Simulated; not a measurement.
# NaBI: what a guessed cell relaxes into, part 3 of 3

Aim: relax a trial structure of NaBI and see where it ends.

DFT PBE, scalar-relativistic, plane waves, PAW. The steps go on from the part before.

### 4 Final relaxation

The end of the coarse run is made exact in the group found at a tolerance of 0.06 Å and reduced to its primitive cell.

File input.yaml:

```yaml
crystal:
  lattice:
    - [4.0241225981, 0.0, 0.0]
    - [0.0, 4.0241225981, 0.0]
    - [0.0, 0.0, 9.5577727143]
  atoms:
    - { symbol: Na, position: [0.0, 0.5, 0.7782516366] }
    - { symbol: Na, position: [0.5, 0.0, 0.2217483634] }
    - { symbol: B, position: [0.5, 0.5, 0.0] }
    - { symbol: B, position: [0.0, 0.0, 0.0] }
    - { symbol: I, position: [0.5, 0.0, 0.6925498088] }
    - { symbol: I, position: [0.0, 0.5, 0.3074501912] }
basis:
  ecutwfc: 420
kpoints:
  mp_grid: { grid: [10, 10, 4] }
hamiltonian:
  xc: pbe
scf:
  occupations: { method: gaussian, width: 0.1 }
output:
  forces: true
  stress: true
  eigenvalues: true
relax:
  adjacent_minimum: "off"
  f_tol: 0.01
  max_steps: 80
  cell: { stress_tol: 0.05 }
```

Launch:

```bash
$ dft run input.yaml --threads 1 --pin off --max-ram 2048MiB --backend cpu --events-out ev --progress --plain --runs-dir out
```

Log (excerpt; [...] marks lines left out):

```text
Warning: RAYON_NUM_THREADS=1 ignored (pool sized by the plan → 1); use --threads N
[...]
Pseudopotentials: kind: paw
Pseudopotential: Na, paw, valence charge 9, recommended cutoff 420 eV (normal), Na.paw
Pseudopotential: B, paw, valence charge 3, recommended cutoff 420 eV (normal), B.paw
Pseudopotential: I, paw, valence charge 17, recommended cutoff 420 eV (normal), I.paw
Functional definition: PBE
[...]
Crystal: 6 atoms, lattice volume = 154.774 Å³
[...]
    - [4.027873684351239, 0.0, 0.0]
    - [-7.217420212669503e-35, 4.027873684351239, 0.0]
    - [0.0, 0.0, 9.559649368484243]
  atoms:
    - { symbol: Na, position: [-4.486839749155589e-36, 0.5, 0.7790304668388048] }
    - { symbol: Na, position: [0.5, 1.80719934340989e-36, 0.2209695331611951] }
    - { symbol: B, position: [0.5, 0.5, 0.0] }
    - { symbol: B, position: [2.0938585496059411e-35, 3.1158609369136034e-37, 0.0] }
    - { symbol: I, position: [0.5, -1.184027156027169e-36, 0.6914142930632089] }
    - { symbol: I, position: [-2.991226499437061e-36, 0.5, 0.3085857069367912] }
```

Run time: 68 s. Hardware: 1 thread of Arm Neoverse V1, shared host; peak memory 0.54 GiB.

Relaxation path:

```
step  energy from step 1 (eV/cell)  largest force component (eV/Å)  pressure (GPa)  volume (Å³)
   1                        0.0000                          0.0276            0.12       154.77
   2                       -0.0007                          0.0078            0.00       155.09
   3                       -0.0007                          0.0078            0.00       155.09
```

Step 1 is the start. Step 3 repeats the geometry before it on a plane-wave basis chosen anew for that cell, so its energy need not be comparable with the rows above.

|  | before | after | change |
| --- | --- | --- | --- |
| a (Å) | 4.024 | 4.028 | +0.1 % |
| b (Å) | 4.024 | 4.028 | +0.1 % |
| c (Å) | 9.558 | 9.560 | 0.0 % |
| volume (Å³/atom) | 25.80 | 25.85 | +0.2 % |
| shortest distance (Å) | 2.845 | 2.848 | +0.1 % |
| space group (0.01 Å) | P4/nmm | P4/nmm | same |

Forces and stress were held to the start's 16 operations: a distortion of lower symmetry was not tested.

### 5 Summary of results

What follows sums up all 3 parts. Changes of volume or cell count from the first structure of part 1.

| quantity | value |
| --- | --- |
| symmetry at the end (tolerance 0.05 Å) | space group P4/nmm (No. 129) |
| conventional cell | a = 4.028 Å, b = 4.028 Å, c = 9.560 Å, α = 90.00°, β = 90.00°, γ = 90.00° |
| volume | 25.85 Å³/atom |
| energy over the elements | +0.76 eV/atom |
| gap on the mesh | none (metal) |

What this shows: The space group P4/nmm (No. 129) is kept, and the volume per atom grows by 11.8 % from the first guess. The formation energy is positive, so the separate elements lie lower. No finished test with a distortion of lower symmetry is shown, so the end may be a saddle point. The runs treat I without spin-orbit coupling. The final runs have no spin polarisation, so no magnetic state was tried and one may lie lower.
